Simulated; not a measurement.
# SiC: a jump of Al, part 3 of 4

Aim: the barrier when Al trades places with a neighbouring Si vacancy in SiC, in a supercell of 32 host sites. The ends are relaxed and joined by a climbing-image nudged elastic band.

DFT PBE, scalar-relativistic, plane waves, PAW. Earlier steps stand in the parts before.

### Step 8. Variant: ecutwfc 250 eV, chi_scale 0.1

Contents of input.yaml:

```yaml
crystal:
  lattice:
    - [3.0941201802, -5.3591733569, 0.0]
    - [-6.1882403605, 1.0e-10, 0.0]
    - [0.0, 0.0, -10.1293392031]
  atoms:
    - { symbol: Al, position: [-0.152860742, 0.194278516, 0.0759703048] }
    - { symbol: Si, position: [0.3281494664, 0.6644551105, 0.0680713406] }
    - { symbol: Si, position: [0.8363056441, 0.6644551105, 0.0680713406] }
    - { symbol: Si, position: [0.1660226103, 0.3326641354, 0.5626310223] }
    - { symbol: Si, position: [0.6666415251, 0.3326641354, 0.5626310223] }
    - { symbol: Si, position: [0.1679608996, 0.8359217993, 0.5644347384] }
    - { symbol: Si, position: [0.6657250638, 0.8314501276, 0.5539066017] }
    - { symbol: Si, position: [0.5006492318, 0.5012984637, 0.3103671709] }
    - { symbol: Si, position: [1.0011202861, 0.5022405723, 0.3187850461] }
    - { symbol: Si, position: [0.5024970802, 1.0025497456, 0.3130982142] }
    - { symbol: Si, position: [1.0000526654, 1.0025497456, 0.3130982142] }
    - { symbol: Si, position: [0.5001092762, 0.5002185523, 0.8064197373] }
    - { symbol: Si, position: [1.0016662861, 0.5033325723, 0.813641761] }
    - { symbol: Si, position: [0.5051698503, 0.9913984471, 0.805426132] }
    - { symbol: Si, position: [0.9862285968, 0.9913984471, 0.805426132] }
    - { symbol: C, position: [0.3336882452, 0.1673764904, 0.2671384578] }
    - { symbol: C, position: [0.8358303614, 0.1716607229, 0.2656273954], spin: -0.38 }
    - { symbol: C, position: [0.3328174898, 0.6682001123, 0.2530677223] }
    - { symbol: C, position: [0.8353826225, 0.6682001123, 0.2530677223] }
    - { symbol: C, position: [0.1634465162, 0.3302558816, 0.7524650254] }
    - { symbol: C, position: [0.6668093654, 0.3302558816, 0.7524650254] }
    - { symbol: C, position: [0.1681254198, 0.8362508396, 0.7525772779] }
    - { symbol: C, position: [0.6623966079, 0.8247932157, 0.7343558726] }
    - { symbol: C, position: [0.0021697287, -7.14667e-05, 0.5004042954] }
    - { symbol: C, position: [0.4977588046, -7.14667e-05, 0.5004042954] }
    - { symbol: C, position: [0.0018452007, 0.5036904014, 0.5048451132] }
    - { symbol: C, position: [0.4983212021, 0.4966424043, 0.4981097878] }
    - { symbol: C, position: [-0.1053710677, -0.0507859343, 0.9827299959] }
    - { symbol: C, position: [0.5545851334, -0.0507859343, 0.9827299959] }
    - { symbol: C, position: [0.0129427646, 0.5258855292, 0.9979384556] }
    - { symbol: C, position: [0.5304805317, 0.5609610634, 0.989946971] }
basis:
  ecutwfc: "250 eV"
  xc_grid: 2
kpoints:
  mp_grid: { grid: [2, 2, 2], shift: [0.0, 0.0, 0.0] }
hamiltonian:
  xc: pbe
scf:
  occupations: { method: gaussian, width: 0.02 }
  initial_density: { chi_scale: 0.1 }
output:
  forces: true
  eigenvalues: true
magnetization:
  spin_polarized: true
```

Started as:

```bash
$ dft run input.yaml --threads 4 --pin off --max-ram 10240MiB --backend cpu --events-out ev --progress --plain --runs-dir out
```

Output:

```text
Warning: basis.ecutwfc = 250 eV is below the records' recommended 420 eV, and the density's cutoff is lower with it unless basis.ecutrho_ratio is high enough to keep the records' density cutoff: compare with a run at a higher cutoff
Warning: RAYON_NUM_THREADS=4 ignored (pool sized by the plan → 4); use --threads N
Engine: dft, x86_64-unknown-linux-gnu
Pseudopotentials: kind: paw
Pseudopotential: Al, paw, valence charge 3, recommended cutoff 420 eV (normal), Al.paw
Pseudopotential: Si, paw, valence charge 4, recommended cutoff 420 eV (normal), Si.paw
Pseudopotential: C, paw, valence charge 4, recommended cutoff 420 eV (normal), C.paw
Functional definition: PBE
  parameter kappa = 0.804
  parameter beta = 0.06672455060314922
  exchange = pbe_x(kappa = kappa, mu = beta*pi^2/3)
  correlation = pbe_c(beta = beta)
Crystal: 31 atoms, lattice volume = 335.928 Å³
Basis set: ecut = 250 eV, 3009 PW (Γ), exchange–correlation on 64×64×108 points (8 copies of the dense FFT grid, shifted against one another)
Bands: 93, of which v1, the nominal top of the filled ones, is band 62 counted from 1 (61 counted from 0)
Symmetry: 2 space group operations
Space group: Cm (ITA 8), of the structure as read, at distance tolerance 7.0e-5 Å
Magnetic group: BNS 8.32 (UNI 39), of the structure as read, at distance tolerance 7.0e-5 Å
k-points: 6 of 8
Non-local potential: Al, projectors of the file, l = 0: 2, l = 1: 2, l = 2: 1
Non-local potential: Si, projectors of the file, l = 0: 2, l = 1: 2, l = 2: 2
Non-local potential: C, projectors of the file, l = 0: 2, l = 1: 2, l = 2: 1
PAW form: soft (Blöchl's): semilocal exchange-correlation on the pseudo side does not see the compensation charge
PAW one-centre angular grid: Al, 110 points (default); XC on 64 Gauss nodes
PAW one-centre angular grid: Si, 110 points (default); XC on 64 Gauss nodes
PAW one-centre angular grid: C, 110 points (default); XC on 64 Gauss nodes
Initial density: superposition of atomic densities (chi_scale 0.1, normalization cell, long waves kept (reshape's long-wave potential 0.21 eV rms))
Starting moments: Σ|m| = 0.38 μB on 1 of 31 sites
Initial wavefunctions: pseudopotential atomic-orbital guess
Functional: x = pbe(κ = 0.804, μ = 0.2195149727645171), c = pbe(β = 0.06672455060314922)
SCF iter   1: F=—  HF=-13467.001279 eV  |F-HF|=—  |Δ(HF+E_count)|=         —  Δρ=6.99e-2 (↑6.99e-2 ↓6.84e-2)  dr2=7.83e1  dr2_m=3.42e-2  M=-0.046 μB ∫|m|=0.122 μB  β_m=0.30  ethr=3.10e-3  ⟨swp⟩=6.0  Hψ=4984  notcnv=0  defer=173
preconditioner: auto → Kerker (q_TF=auto, 2.308 Å⁻¹)  [metal: Δε(μ)=0.007 eV  Ē_g=12.445 eV  σ=0.020 eV  W_gap=0.19  n_scr=66 (ndim 8)  ℏωp=22.5 eV  f_vac=0.000  D(μ)=28.38/eV (n_scr^D=336)]
spin=Collinear: Kerker preconditioning applied to the charge; magnetization (m = ρ↑ − ρ↓) channel mixes plain (no charge-response kernel on spin).
SCF iter   2: F=—  HF=-13452.747654 eV  |F-HF|=—  |Δ(HF+E_count)|=    1.43e1  Δρ=4.50e-2 (↑4.50e-2 ↓4.42e-2)  dr2=3.26e1  dr2_m=2.34e-2  M=-0.189 μB ∫|m|=0.233 μB  β_m=0.30  ethr=3.10e-3  ⟨swp⟩=2.2  Hψ=2096  notcnv=0  defer=280
SCF iter   3: F=—  HF=-13443.154090 eV  |F-HF|=—  |Δ(HF+E_count)|=    9.59e0  Δρ=1.44e-2 (↑1.42e-2 ↓1.44e-2)  dr2=2.20e0  dr2_m=1.73e-2  M=-0.286 μB ∫|m|=0.315 μB  β_m=0.30  ethr=3.10e-3  ⟨swp⟩=3.8  Hψ=1779  notcnv=0  defer=280
SCF iter   4: F=—  HF=-13442.906821 eV  |F-HF|=—  |Δ(HF+E_count)|=   2.47e-1  Δρ=5.36e-3 (↑5.36e-3 ↓5.10e-3)  dr2=3.67e-1  dr2_m=1.94e-2  M=-0.420 μB ∫|m|=0.443 μB  β_m=0.30  ethr=1.79e-3  ⟨swp⟩=2.2  Hψ=1378  notcnv=0  defer=277
SCF iter   5: F=—  HF=-13442.921923 eV  |F-HF|=—  |Δ(HF+E_count)|=   1.51e-2  Δρ=3.58e-3 (↑3.58e-3 ↓3.17e-3)  dr2=1.25e-1  dr2_m=1.87e-2  M=-0.500 μB ∫|m|=0.523 μB  β_m=0.30  ethr=2.99e-4  ⟨swp⟩=3.2  Hψ=1670  notcnv=0  defer=282
SCF iter   6: F=—  HF=-13442.935074 eV  |F-HF|=—  |Δ(HF+E_count)|=   1.32e-2  Δρ=2.69e-3 (↑2.15e-3 ↓2.69e-3)  dr2=4.40e-2  dr2_m=1.29e-2  M=-0.502 μB ∫|m|=0.533 μB  β_m=0.30  ethr=1.02e-4  ⟨swp⟩=3.0  Hψ=1543  notcnv=0  defer=282
SCF iter   7: F=—  HF=-13442.947477 eV  |F-HF|=—  |Δ(HF+E_count)|=   1.24e-2  Δρ=3.36e-3 (↑3.36e-3 ↓2.80e-3)  dr2=2.90e-2  dr2_m=2.68e-2  M=-0.713 μB ∫|m|=0.738 μB  β_m=0.30  ethr=3.58e-5  ⟨swp⟩=2.8  Hψ=1550  notcnv=0  defer=282
Mixer restart at iter 7: flushing history
spin-set hold released at iteration 7 (site moments contracting): the magnetisation degrees of freedom join the quasi-Newton model from the next iteration; the mixer history was flushed
SCF iter   8: F=—  HF=-13442.964292 eV  |F-HF|=—  |Δ(HF+E_count)|=   1.68e-2  Δρ=2.93e-3 (↑2.93e-3 ↓2.49e-3)  dr2=2.15e-2  dr2_m=2.11e-2  M=-0.751 μB ∫|m|=0.785 μB  β_m=0.37  ethr=2.35e-5  ⟨swp⟩=2.0  Hψ=1138  notcnv=0  defer=282
SCF iter   9: F=—  HF=-13443.019168 eV  |F-HF|=—  |Δ(HF+E_count)|=   5.49e-2  Δρ=2.04e-3 (↑2.04e-3 ↓1.92e-3)  dr2=1.39e-2  dr2_m=1.09e-2  M=-1.000 μB ∫|m|=1.038 μB  β_m=0.82  ethr=1.75e-5  ⟨swp⟩=3.0  Hψ=1856  notcnv=0  defer=285
SCF iter  10: F=—  HF=-13443.034506 eV  |F-HF|=—  |Δ(HF+E_count)|=   1.53e-2  Δρ=9.52e-4 (↑8.33e-4 ↓9.52e-4)  dr2=8.15e-3  dr2_m=2.04e-3  M=-1.000 μB ∫|m|=1.081 μB  β_m=0.84  ethr=1.13e-5  ⟨swp⟩=3.1  Hψ=1917  notcnv=0  defer=285
SCF iter  11: F=—  HF=-13443.036820 eV  |F-HF|=—  |Δ(HF+E_count)|=   2.31e-3  Δρ=5.52e-4 (↑4.51e-4 ↓5.52e-4)  dr2=5.01e-3  dr2_m=4.74e-4  M=-1.000 μB ∫|m|=1.061 μB  β_m=0.92  ethr=6.62e-6  ⟨swp⟩=2.5  Hψ=1816  notcnv=0  defer=285
SCF iter  12: F=—  HF=-13443.035833 eV  |F-HF|=—  |Δ(HF+E_count)|=   9.87e-4  Δρ=5.51e-4 (↑5.47e-4 ↓5.51e-4)  dr2=1.99e-3  dr2_m=8.14e-4  M=-1.000 μB ∫|m|=1.059 μB  β_m=0.86  ethr=4.08e-6  ⟨swp⟩=2.0  Hψ=988  notcnv=0  defer=285
SCF iter  13: F=—  HF=-13443.036706 eV  |F-HF|=—  |Δ(HF+E_count)|=   8.73e-4  Δρ=3.54e-4 (↑3.29e-4 ↓3.54e-4)  dr2=1.07e-3  dr2_m=3.00e-4  M=-1.000 μB ∫|m|=1.063 μB  β_m=0.84  ethr=1.62e-6  ⟨swp⟩=2.0  Hψ=1409  notcnv=0  defer=285
SCF iter  14: F=—  HF=-13443.036967 eV  |F-HF|=—  |Δ(HF+E_count)|=   2.61e-4  Δρ=2.26e-4 (↑1.99e-4 ↓2.26e-4)  dr2=4.84e-4  dr2_m=1.11e-4  M=-1.000 μB ∫|m|=1.065 μB  β_m=0.73  ethr=8.69e-7  ⟨swp⟩=1.9  Hψ=1069  notcnv=0  defer=285
SCF iter  15: F=—  HF=-13443.036929 eV  |F-HF|=—  |Δ(HF+E_count)|=   3.79e-5  Δρ=1.89e-4 (↑1.84e-4 ↓1.89e-4)  dr2=1.65e-4  dr2_m=9.68e-5  M=-1.000 μB ∫|m|=1.066 μB  β_m=0.73  ethr=3.94e-7  ⟨swp⟩=2.0  Hψ=844  notcnv=0  defer=285
SCF iter  16: F=—  HF=-13443.037072 eV  |F-HF|=—  |Δ(HF+E_count)|=   1.42e-4  Δρ=4.96e-5 (↑4.96e-5 ↓4.95e-5)  dr2=1.12e-5  dr2_m=6.96e-6  M=-1.000 μB ∫|m|=1.068 μB  β_m=0.86  ethr=1.34e-7  ⟨swp⟩=2.2  Hψ=1544  notcnv=0  defer=285
SCF iter  17: F=—  HF=-13443.036117 eV  |F-HF|=—  |Δ(HF+E_count)|=   9.55e-4  Δρ=1.24e-5 (↑1.23e-5 ↓1.24e-5)  dr2=2.07e-6  dr2_m=1.82e-8  M=-1.000 μB ∫|m|=1.069 μB  β_m=0.93  ethr=9.10e-9  ⟨swp⟩=2.7  Hψ=1676  notcnv=0  defer=285
SCF iter  18: F=—  HF=-13443.036116 eV  |F-HF|=—  |Δ(HF+E_count)|=   4.81e-8  Δρ=3.58e-6 (↑3.58e-6 ↓3.42e-6)  dr2=2.81e-7  dr2_m=1.93e-9  M=-1.000 μB ∫|m|=1.069 μB  β_m=0.97  ethr=1.68e-9  ⟨swp⟩=2.2  Hψ=1388  notcnv=0  defer=285
SCF iter  19: F=-13443.036117 eV  HF=-13443.036117 eV  |F-HF|=4.88e-9  |Δ(HF+E_count)|=   3.60e-8  Δρ=1.67e-6 (↑1.65e-6 ↓1.67e-6)  dr2=3.18e-8  dr2_m=5.45e-10  M=-1.000 μB ∫|m|=1.069 μB  ethr=8.13e-11  ⟨swp⟩=16.2  Hψ=7075  notcnv=0
SCF 1 converged in 19 iterations: F = -13443.036117 eV  dr2 = 3.18e-8
SCF converged after 19 iterations
Magnetization: -1.0000 μB (61.0000 up, 62.0000 down)
Absolute magnetization: 1.0704 μB (∫|ρ↑−ρ↓|, with the PAW one-centre terms)
Spin contamination: 0.0049 ħ² per cell (⟨S²⟩ above its minimum at these occupations)
Per-site moments (μB) at R_I (Å): [(-0.0022020800528657594, 0.7940299896154718), (-0.0003879639307920414, 0.7546315402158326), (-0.0003879639307920408, 0.7546315402158327), (0.0001525752922990549, 0.7794142818051202), (0.0001525752922990305, 0.7794142818051198), (-0.0001805742939127248, 0.7755072832674416), (-0.006401511520465691, 0.7541242490231841), (-0.001037069261368909, 0.759964655918931), (-0.00028585087727518835, 0.7638069933723718), (-0.0005375067363102891, 0.7621616104500727), (-0.0005375067363102766, 0.7621616104500721), (-0.0006134072190516785, 0.7776530671397146), (-0.0002904185461799382, 0.771668831293459), (-0.0008558317150553674, 0.7680694219040928), (-0.000855831715055386, 0.7680694219040927), (-0.3428272194468351, 0.759964655918931), (-0.0026045281986489376, 0.7631401460514653), (-0.003597156470754802, 0.7730573497684383), (-0.0035971564707548112, 0.7730573497684383), (-0.002588356590372848, 0.7776530671397146), (-0.002588356590372861, 0.7776530671397146), (-0.0032156423573195965, 0.7778734642547712), (-0.016209888512069396, 0.7541242490231841), (-0.03023298358734837, 0.7766130817344223), (-0.030232983587348383, 0.7766130817344225), (-0.0006927871009164725, 0.7755072832674416), (-0.034477914225546205, 0.7759957151825078), (-0.018403986374632333, 0.7546315402158327), (-0.018403986374632364, 0.7546315402158326), (-0.004623138051002963, 0.757485007619237), (-0.008561939350271313, 0.7612805670719696)]
Free energy (F): -13443.036117 eV
Harris-Foulkes:  -13443.036117 eV  (|F-HF|=4.88e-9)
Internal energy: -13443.036117 eV  (E = F + TS)
E sigma→0 (E₀):  -13443.036117 eV
Fermi energy:    8.954483 eV
--- Per-component energies (eV) ---
  E_band       = 343.771599
  E_kinetic    = 2109.289256
  E_local      = -2064.814845  (includes V_loc(G=0)·N_el)
  E_nonlocal   = 765.082376
  E_hartree    = 676.520103
  E_xc         = -1617.919470
  E_vxc        = -1685.308646  (∫ρ·V_xc dr)
  E_paw        = -9224.780835  (= ΣΔE_a)
  E_vpaw       = -133.520780  (= ΣTr[D̂ρ^β])
  E_aug_tail   = 0.003552  (compensation charges beyond the density's cutoff)
  E_ewald      = -4086.416252
  E_smearing   = -0.000000  (= −TS)
  E_closure    = -0.000000  (closes the sum)
  Σ components = -13443.036117   (vs F -13443.036117, Δ=0.00e0)
--- Forces (eV/Å), atoms counted from 1 ---
  atom   1  Al    -0.09195397    -0.05308965    -0.05144584
  atom   2  Si    -0.00927731     0.06656129    -0.09625245
  atom   3  Si     0.05300511    -0.04131503    -0.09625245
  atom   4  Si     0.00561026    -0.00678965    -0.02459760
  atom   5  Si    -0.00307488     0.00825345    -0.02459760
  atom   6  Si    -0.00862227    -0.00497807    -0.02316917
  atom   7  Si    -0.00302267    -0.00174514     0.06597902
  atom   8  Si    -0.03285773    -0.01897042    -0.00545132
  atom   9  Si    -0.04291974    -0.02477972     0.00546451
  atom  10  Si     0.03426778     0.01573449    -0.00161670
  atom  11  Si     0.03076036     0.02180953    -0.00161670
  atom  12  Si    -0.00080359    -0.00046395     0.00901608
  atom  13  Si     0.00547455     0.00316073     0.02294922
  atom  14  Si    -0.01936610     0.01482764     0.03443932
  atom  15  Si     0.00315807    -0.02418535     0.03443932
  atom  16  C      0.01594036     0.00920317     0.07267494
  atom  17  C     -0.00832687    -0.00480752    -0.16393670
  atom  18  C     -0.00832635     0.03124706    -0.03768050
  atom  19  C      0.02289757    -0.02283436    -0.03768050
  atom  20  C     -0.00012651     0.01952269     0.02102601
  atom  21  C      0.01684389    -0.00987091     0.02102601
  atom  22  C     -0.00969803    -0.00559916     0.01253591
  atom  23  C      0.03457959     0.01996454    -0.00036600
  atom  24  C      0.00437501    -0.01578716     0.02434441
  atom  25  C     -0.01148457     0.01168245     0.02434441
  atom  26  C     -0.00683725    -0.00394749    -0.00625461
  atom  27  C      0.02424136     0.01399575     0.02173938
  atom  28  C      0.08202863    -0.19867549     0.03770762
  atom  29  C     -0.13104371     0.17037662     0.03770762
  atom  30  C     -0.07152823    -0.04129684     0.08191718
  atom  31  C      0.12612694     0.07281942     0.04331622
  max |Σ_I F_I| component: 2.91e-4 eV/Å
--- Band table (eV; the first three rows and the last of 12) ---
  k-point 0 ↑: bands = ["-6.7222", "-5.6740", "-5.3881", "-3.6382", "-3.3145", "-3.3115", "-3.2732", "-2.9284", "-2.8535", "-2.6819", "-2.3968", "-2.2976", "-2.2174", "-1.7043", "-1.6390", "-1.5851", "0.0983", "0.2863", "0.2911", "0.4871", "0.9156", "1.1276", "1.4750", "1.5587", "1.7137", "1.7533", "2.3919", "2.9709", "3.5120", "3.9585", "4.1817", "4.2712", "4.3559", "4.6576", "5.1565", "5.4821", "5.5064", "5.5687", "5.5762", "6.1112", "6.2120", "6.2714", "6.2785", "6.3075", "6.5382", "6.8136", "6.8551", "6.9466", "7.0276", "7.1891", "7.4224", "7.5024", "7.5494", "7.6459", "7.8119", "8.0286", "8.0539", "8.3158", "8.5252", "8.5444", "8.6018", "9.5589", "10.7317", "10.8040", "11.0657", "11.1401", "11.5463", "11.8028", "12.0583", "12.0620", "12.9102", "13.0181", "13.0319", "13.6213", "13.6445", "13.7943", "13.9214", "14.3577", "14.3699", "14.4963", "14.7581", "14.8522", "14.9411", "15.3183", "15.3915", "15.5834", "15.6337", "15.9736", "16.0695", "16.2069", "16.2156", "16.4652", "16.5155"]
  k-point 1 ↑: bands = ["-6.5658", "-6.2379", "-4.4313", "-4.1452", "-3.4582", "-3.2738", "-3.2550", "-3.0488", "-2.9940", "-2.7778", "-2.2657", "-2.2251", "-2.0536", "-1.8445", "-1.6870", "-1.5680", "0.4929", "0.5278", "0.6292", "0.8724", "1.1497", "1.1990", "1.2303", "1.2877", "1.4309", "1.4667", "1.9067", "2.2205", "2.7674", "4.4452", "4.8944", "4.9091", "5.1299", "5.2742", "5.2857", "5.3074", "5.5675", "5.5871", "5.5955", "5.8889", "6.0283", "6.0363", "6.2221", "6.3262", "6.4714", "6.5450", "6.6243", "7.0314", "7.1417", "7.1842", "7.2201", "7.3430", "7.5165", "7.6173", "7.6190", "7.7837", "8.1176", "8.1406", "8.4840", "8.5278", "8.5494", "9.3051", "10.8005", "11.0991", "11.2637", "11.3204", "11.8905", "12.1361", "12.1425", "12.3187", "12.9686", "13.0618", "13.1082", "13.2124", "13.2514", "13.4441", "13.7180", "14.5476", "14.7323", "14.8027", "14.9268", "15.0825", "15.4002", "15.4814", "15.5665", "15.6732", "15.7015", "15.7751", "15.8853", "16.0297", "16.1579", "16.2007", "16.4823"]
  k-point 2 ↑: bands = ["-5.9752", "-5.5057", "-4.9677", "-4.6515", "-4.4353", "-3.9182", "-3.7114", "-3.4393", "-2.9237", "-2.9080", "-2.5624", "-2.4847", "-2.3418", "-1.5930", "-1.3475", "-1.2618", "0.7985", "1.3041", "1.4288", "1.7064", "1.7303", "1.8808", "1.8873", "2.7204", "2.9715", "3.2801", "3.4118", "3.4368", "3.5068", "3.6600", "3.8483", "3.8779", "3.9379", "4.0735", "4.3609", "4.7391", "4.9718", "5.0201", "5.0636", "5.0907", "5.3239", "5.4445", "5.6131", "5.7841", "6.0025", "6.1554", "6.3469", "6.4824", "6.5487", "6.5858", "6.6090", "6.8287", "6.8995", "7.0388", "7.1472", "7.2171", "7.7676", "7.7937", "7.8875", "8.1991", "8.3151", "9.3309", "9.9470", "11.9399", "12.2873", "12.4329", "12.6692", "13.0364", "13.0864", "13.2331", "13.5243", "13.6440", "13.6547", "13.7515", "14.3548", "14.4949", "14.7301", "15.0083", "15.0748", "15.2983", "15.4883", "15.5914", "15.8186", "15.9487", "16.3113", "16.4221", "16.4817", "16.5404", "16.5410", "16.7046", "16.8038", "17.0002", "17.0804"]
  k-point 5 ↓: bands = ["-5.7244", "-5.5093", "-5.4566", "-5.0258", "-3.8892", "-3.6871", "-3.6337", "-3.4466", "-3.3267", "-3.2171", "-2.9258", "-2.5394", "-1.9788", "-1.9354", "-1.5650", "-1.1796", "1.2383", "1.3788", "1.5751", "1.7045", "1.8666", "2.1264", "2.3315", "2.4039", "2.4740", "2.5701", "2.9093", "3.3909", "3.8144", "3.8608", "3.8932", "4.0024", "4.1665", "4.3185", "4.4043", "4.4726", "4.5861", "4.7441", "4.8491", "4.9497", "5.0941", "5.1557", "5.3094", "5.5167", "5.7165", "5.8112", "6.2667", "6.3538", "6.3794", "6.8087", "6.9170", "7.0325", "7.0566", "7.0969", "7.2056", "7.5138", "7.7625", "7.7821", "7.7931", "7.9071", "8.2271", "8.8033", "10.2663", "11.3628", "12.4836", "12.5504", "12.7257", "12.9345", "13.0443", "13.1668", "13.2961", "13.4270", "14.1268", "14.2064", "14.3863", "14.5539", "14.6109", "14.7647", "14.8609", "15.2345", "15.4102", "15.4877", "15.6406", "15.6520", "15.7306", "16.1137", "16.1862", "16.7650", "16.9051", "16.9300", "17.0879", "17.1070", "17.2612"]
```

It took 15 s on 4 threads of AMD EPYC (Zen 3), shared host; peak memory 0.74 GiB.

| run | ending | energy change | gap (eV) | abs. moment (μB) | force (eV/Å) | cycles | time |
| --- | --- | --- | --- | --- | --- | --- | --- |
| step 5 | converged | 0 | 0.32 | 1.07 | 0.01 | - | 3.7 min |
| variant | converged | +275.9 meV/atom | 0.30 | 1.07 | 0.22 | 19 | 15 s |

Changing the cutoff and start moves the energy by +275.9 meV/atom, and the gap on the mesh goes from 0.32 to 0.30 eV and the largest force goes from 0.01 to 0.22 eV/Å. The lower cutoff gives the higher energy: the smaller basis describes the state less well. The log warns that the cutoff is under what these potentials recommend, so the shift is basis error. These settings are too coarse to quote as the system's properties.

(Continued in part 4 of 4.)
